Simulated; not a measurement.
**CH₃F₃STi: a spread of methods and bases**

How do the results and run time of CH₃F₃STi respond when the settings are drawn wide?

The runs use an electronic-structure code, Gaussian basis; the settings change from run to run.

### 1 The relaxed structure

An earlier PBE0-D4 in a triple-zeta def2 set relaxation fixed the geometry.

9 atoms, charge 0, spin multiplicity 1.

Atoms are counted from 1 here; the program's logs count them from 0.

Bond lengths: C1–S2 1.824 Å, C1–H7 1.090 Å, C1–H8 1.090 Å, C1–H9 1.090 Å, S2–Ti3 2.252 Å, Ti3–F4 1.752 Å, Ti3–F5 1.743 Å, Ti3–F6 1.752 Å. Angles: S2–C1–H7 110.9°, S2–C1–H8 110.8°, S2–C1–H9 106.7°, H7–C1–H8 110.4°, H7–C1–H9 109.0°, H8–C1–H9 109.0°, C1–S2–Ti3 96.5°, S2–Ti3–F4 107.7°, S2–Ti3–F5 107.0°, S2–Ti3–F6 107.7°, F4–Ti3–F5 113.1°, F4–Ti3–F6 107.8°, F5–Ti3–F6 113.1°.

### 2 MP2/cc-pVTZ

Options: multiplicity 3, atoms shaken by 0.15 Å.

Input file in.yaml:

```yaml
crystal:
  periodic: [false, false, false]
  atoms:
    - {symbol: C, position_ang: [-0.472376, -1.526321, 0.746301]}
    - {symbol: S, position_ang: [1.269945, -0.438851, -0.323120]}
    - {symbol: Ti, position_ang: [0.149035, 1.365837, -0.972082]}
    - {symbol: F, position_ang: [-1.125208, 0.363095, -1.773104]}
    - {symbol: F, position_ang: [1.078622, 2.163532, -1.744307]}
    - {symbol: F, position_ang: [-0.152152, 2.115959, 0.651823]}
    - {symbol: H, position_ang: [-0.344165, -0.630867, 1.652183]}
    - {symbol: H, position_ang: [-1.091915, -1.336738, 0.335313]}
    - {symbol: H, position_ang: [0.269581, -2.323708, 1.394785]}
basis:
  gaussian: {orbitals: cc-pVTZ}
magnetization: {spin_polarized: true, initial_magnetization: 2}
hamiltonian: {xc: {name: HF}}
correlation: {method: mp2}
output: {forces: true}
```

Started as:

```bash
$ dft run in.yaml --threads 4 --pin off --events-out ev --progress --plain --max-ram 11315MiB
```

Output (excerpt; [...] marks lines left out):

```text
Functional definition: HF
  name "HF"
  cite "Fock, Z. Phys. 61, 126 (1930) doi:10.1007/BF01340294"
  parent pbe
[...]
1706 factors; integrals over basis functions are off by at most 7.3e-4 eV
[...]
mean field -43099.68709265 eV, -1583.8842866377 hartree, gradient 6.7e-6 eV, S^2 2.200949; 16 other end points of the search recorded, 0 dependent functions left out
14 core orbitals not correlated: weight in the atoms' cores, before any rotation towards them, 1.000 or more for the frozen orbitals, at most 0.000 for the correlated occupied ones
reference -43099.68709265 eV, -1583.8842866377 hartree; 24, 22 occupied and 226, 228 virtual orbitals, 1706 factors
second order -40.12762024 eV of doubles, -0.00000000 eV of singles
[...]
Total energy: -43139.81471289 eV, -1585.3589494820 hartree
Atom 0 at    -0.472376    -1.526321     0.746301 Å, force    32.422481    -2.596671    21.285311 eV/Å
Atom 1 at     1.269945    -0.438851    -0.323120 Å, force    -0.986391    -5.455856     2.879889 eV/Å
Atom 2 at     0.149035     1.365837    -0.972082 Å, force   -14.519699    -8.086839     9.746341 eV/Å
Atom 3 at    -1.125208     0.363095    -1.773104 Å, force    -1.345199    -0.959574    -0.686743 eV/Å
Atom 4 at     1.078622     2.163532    -1.744307 Å, force    13.976983    11.732867   -11.670861 eV/Å
Atom 5 at    -0.152152     2.115959     0.651823 Å, force    -0.386880     0.387354     1.490308 eV/Å
Atom 6 at    -0.344165    -0.630867     1.652183 Å, force    -0.948890    -2.432910    -2.661320 eV/Å
Atom 7 at    -1.091915    -1.336738     0.335313 Å, force   -24.972138     5.911243   -17.251870 eV/Å
Atom 8 at     0.269581    -2.323708     1.394785 Å, force    -3.240268     1.500386    -3.131055 eV/Å
Dipole moment:     0.141021    -0.845543     0.453591 e Å
```

Run time: 61 s. Hardware: 4 threads of AMD EPYC 9R14, shared host; peak memory 1.3 GiB.

Largest force 38.872 eV/Å, dipole 4.66 D, ⟨S²⟩ 2.201. The spin excess of 0.20 shows a contaminated determinant.

### 3 PBE-QIDH/STO-3G

This run has charge +1, multiplicity 2, a grid of angular degree 11.

Input file in.yaml:

```yaml
crystal:
  periodic: [false, false, false]
  atoms:
    - {symbol: C, position_ang: [-0.016423, -1.273995, 0.874397]}
    - {symbol: S, position_ang: [1.301977, -0.561032, -0.164904]}
    - {symbol: Ti, position_ang: [0.124641, 1.218523, -0.884689]}
    - {symbol: F, position_ang: [-1.314078, 0.617752, -1.684329]}
    - {symbol: F, position_ang: [1.168832, 2.126914, -1.944303]}
    - {symbol: F, position_ang: [-0.384731, 2.126576, 0.524695]}
    - {symbol: H, position_ang: [-0.304315, -0.581718, 1.665025]}
    - {symbol: H, position_ang: [-0.882642, -1.543247, 0.270823]}
    - {symbol: H, position_ang: [0.395140, -2.176073, 1.326186]}
basis:
  gaussian: {orbitals: STO-3G, final_grid: {core_spheres: 5, valence_spheres: 4, degree: 11}}
total_charge: 1
magnetization: {spin_polarized: true, initial_magnetization: 1}
hamiltonian: {xc: {name: PBE-QIDH}}
output: {forces: true}
```

The command is unchanged.

Output (excerpt; [...] marks lines left out):

```text
Functional definition: PBE-QIDH
  name "PBE-QIDH"
  cite "Brémond, Sancho-García, Pérez-Jiménez & Adamo, J. Chem. Phys. 141, 031101 (2014) doi:10.1063/1.4890314"
  cite "Perdew, Burke & Ernzerhof, Phys. Rev. Lett. 77, 3865 (1996) doi:10.1103/PhysRevLett.77.3865"
[...]
674 factors; integrals over basis functions are off by at most 1.1e-4 eV
[...]
mean field -42669.89466742 eV, -1568.0897063344 hartree, gradient 7.8e-6 eV, S^2 0.753864; 2 other end points of the search recorded, 0 dependent functions left out
14 core orbitals not correlated: weight in the atoms' cores, before any rotation towards them, 1.000 or more for the frozen orbitals, at most 0.000 for the correlated occupied ones
reference -42669.89467745 eV, -1568.0897067028 hartree; 23, 22 occupied and 13, 14 virtual orbitals, 674 factors
second order -9.83401725 eV of doubles, -0.00000000 eV of singles
[...]
Total energy: -42673.17268320 eV, -1568.2101711921 hartree
Atom 0 at    -0.016423    -1.273995     0.874397 Å, force     0.547388    -0.489550     0.118185 eV/Å
Atom 1 at     1.301977    -0.561032    -0.164904 Å, force     1.198308    -1.952769     0.826898 eV/Å
Atom 2 at     0.124641     1.218523    -0.884689 Å, force    -3.647324     4.794071    -1.737516 eV/Å
Atom 3 at    -1.314078     0.617752    -1.684329 Å, force     2.852624     0.925410     1.345065 eV/Å
Atom 4 at     1.168832     2.126914    -1.944303 Å, force    -1.764532    -1.642425     1.862998 eV/Å
Atom 5 at    -0.384731     2.126576     0.524695 Å, force     1.224700    -1.716844    -2.522475 eV/Å
Atom 6 at    -0.304315    -0.581718     1.665025 Å, force    -0.109293     0.363198     0.190452 eV/Å
Atom 7 at    -0.882642    -1.543247     0.270823 Å, force    -0.309983     0.033145    -0.292421 eV/Å
Atom 8 at     0.395140    -2.176073     1.326186 Å, force     0.008112    -0.314235     0.208815 eV/Å
Dipole moment:     0.204288    -0.693797     0.387263 e Å
```

Wall time 1.2 s (4 threads of AMD EPYC 9R14, shared host).

Largest force 6.269 eV/Å, ⟨S²⟩ 0.754.

### 4 RPA/def2-SVP

Options: coordinates scaled by 1.05.

Input file in.yaml:

```yaml
crystal:
  periodic: [false, false, false]
  atoms:
    - {symbol: C, position_ang: [-0.017244, -1.337695, 0.918117]}
    - {symbol: S, position_ang: [1.367076, -0.589083, -0.173149]}
    - {symbol: Ti, position_ang: [0.130873, 1.279449, -0.928923]}
    - {symbol: F, position_ang: [-1.379782, 0.648640, -1.768545]}
    - {symbol: F, position_ang: [1.227274, 2.233259, -2.041519]}
    - {symbol: F, position_ang: [-0.403967, 2.232905, 0.550929]}
    - {symbol: H, position_ang: [-0.319531, -0.610804, 1.748277]}
    - {symbol: H, position_ang: [-0.926774, -1.620409, 0.284364]}
    - {symbol: H, position_ang: [0.414897, -2.284877, 1.392496]}
basis:
  gaussian: {orbitals: def2-SVP}
hamiltonian: {xc: {name: HF}}
correlation: {method: rpa}
```

The command is unchanged.

Output:

```text
Functional definition: HF
  name "HF"
  cite "Fock, Z. Phys. 61, 126 (1930) doi:10.1007/BF01340294"
  parent pbe
  exchange = exact_x
  correlation = 0
1191 factors; integrals over basis functions are off by at most 8.8e-4 eV
mean field evaluation 1: about -43080.2214 eV, gradient 6.4e1 eV
mean field evaluation 2: about -43080.3208 eV, gradient 6.4e1 eV
mean field evaluation 4: about -43090.0937 eV, gradient 9.4e0 eV
mean field evaluation 8: about -43090.3646 eV, gradient 1.1e0 eV
mean field evaluation 16: about -43090.3850 eV, gradient 3.8e-5 eV
mean field -43090.38502027 eV, -1583.5424417830 hartree, gradient 2.9e-6 eV, S^2 0.000000; 0 other end points of the search recorded, 0 dependent functions left out; unrestricted orbitals would lower it
14 core orbitals not correlated: weight in the atoms' cores, before any rotation towards them, 1.000 or more for the frozen orbitals, at most 0.000 for the correlated occupied ones
reference -43090.38502027 eV, -1583.5424417830 hartree; 23, 23 occupied and 83, 83 virtual orbitals, 1191 factors
Total energy: -43123.97621651 eV, -1584.7768954759 hartree
```

Wall time 1.4 s (4 threads of AMD EPYC 9R14, shared host).

### 5 HF/def2-mTZVP

This run has density fitting with def2-universal-jkfit.

Input file in.yaml:

```yaml
crystal:
  periodic: [false, false, false]
  atoms:
    - {symbol: C, position_ang: [-0.016423, -1.273995, 0.874397]}
    - {symbol: S, position_ang: [1.301977, -0.561032, -0.164904]}
    - {symbol: Ti, position_ang: [0.124641, 1.218523, -0.884689]}
    - {symbol: F, position_ang: [-1.314078, 0.617752, -1.684329]}
    - {symbol: F, position_ang: [1.168832, 2.126914, -1.944303]}
    - {symbol: F, position_ang: [-0.384731, 2.126576, 0.524695]}
    - {symbol: H, position_ang: [-0.304315, -0.581718, 1.665025]}
    - {symbol: H, position_ang: [-0.882642, -1.543247, 0.270823]}
    - {symbol: H, position_ang: [0.395140, -2.176073, 1.326186]}
basis:
  gaussian: {orbitals: def2-mTZVP, fitting: {mean_field: def2-universal-jkfit}}
hamiltonian: {xc: {name: HF}}
output: {forces: true}
```

Same command.

Output (excerpt; [...] marks lines left out):

```text
Functional definition: HF
  name "HF"
  cite "Fock, Z. Phys. 61, 126 (1930) doi:10.1007/BF01340294"
  parent pbe
[...]
752 factors; integrals over basis functions are off by at most 1.6e0 eV
[...]
mean field -43109.04084378 eV, -1584.2280306516 hartree, gradient 1.2e-5 eV, S^2 0.000000; 0 other end points of the search recorded, 0 dependent functions left out
[...]
reference -43109.04084378 eV, -1584.2280306516 hartree; 37, 37 occupied and 103, 103 virtual orbitals, 752 factors
Total energy: -43109.04084378 eV, -1584.2280306516 hartree
Atom 0 at    -0.016423    -1.273995     0.874397 Å, force    -0.482859    -0.392623     0.470333 eV/Å
Atom 1 at     1.301977    -0.561032    -0.164904 Å, force     0.445938    -0.047963    -0.154219 eV/Å
Atom 2 at     0.124641     1.218523    -0.884689 Å, force    -0.163777     0.269387    -0.115078 eV/Å
Atom 3 at    -1.314078     0.617752    -1.684329 Å, force     0.046340     0.054962     0.005993 eV/Å
Atom 4 at     1.168832     2.126914    -1.944303 Å, force    -0.031081     0.022405    -0.002248 eV/Å
Atom 5 at    -0.384731     2.126576     0.524695 Å, force     0.014118     0.002319    -0.070734 eV/Å
Atom 6 at    -0.304315    -0.581718     1.665025 Å, force     0.074553    -0.305386    -0.265873 eV/Å
Atom 7 at    -0.882642    -1.543247     0.270823 Å, force     0.299184     0.068141     0.274856 eV/Å
Atom 8 at     0.395140    -2.176073     1.326186 Å, force    -0.202417     0.328758    -0.143031 eV/Å
Dipole moment:    -0.107965    -0.340786     0.277670 e Å
```

Run time: 0.65 s. Hardware: 4 threads of AMD EPYC 9R14, shared host.

Largest force 0.780 eV/Å, dipole 2.17 D.

[end of part 1 of 2]
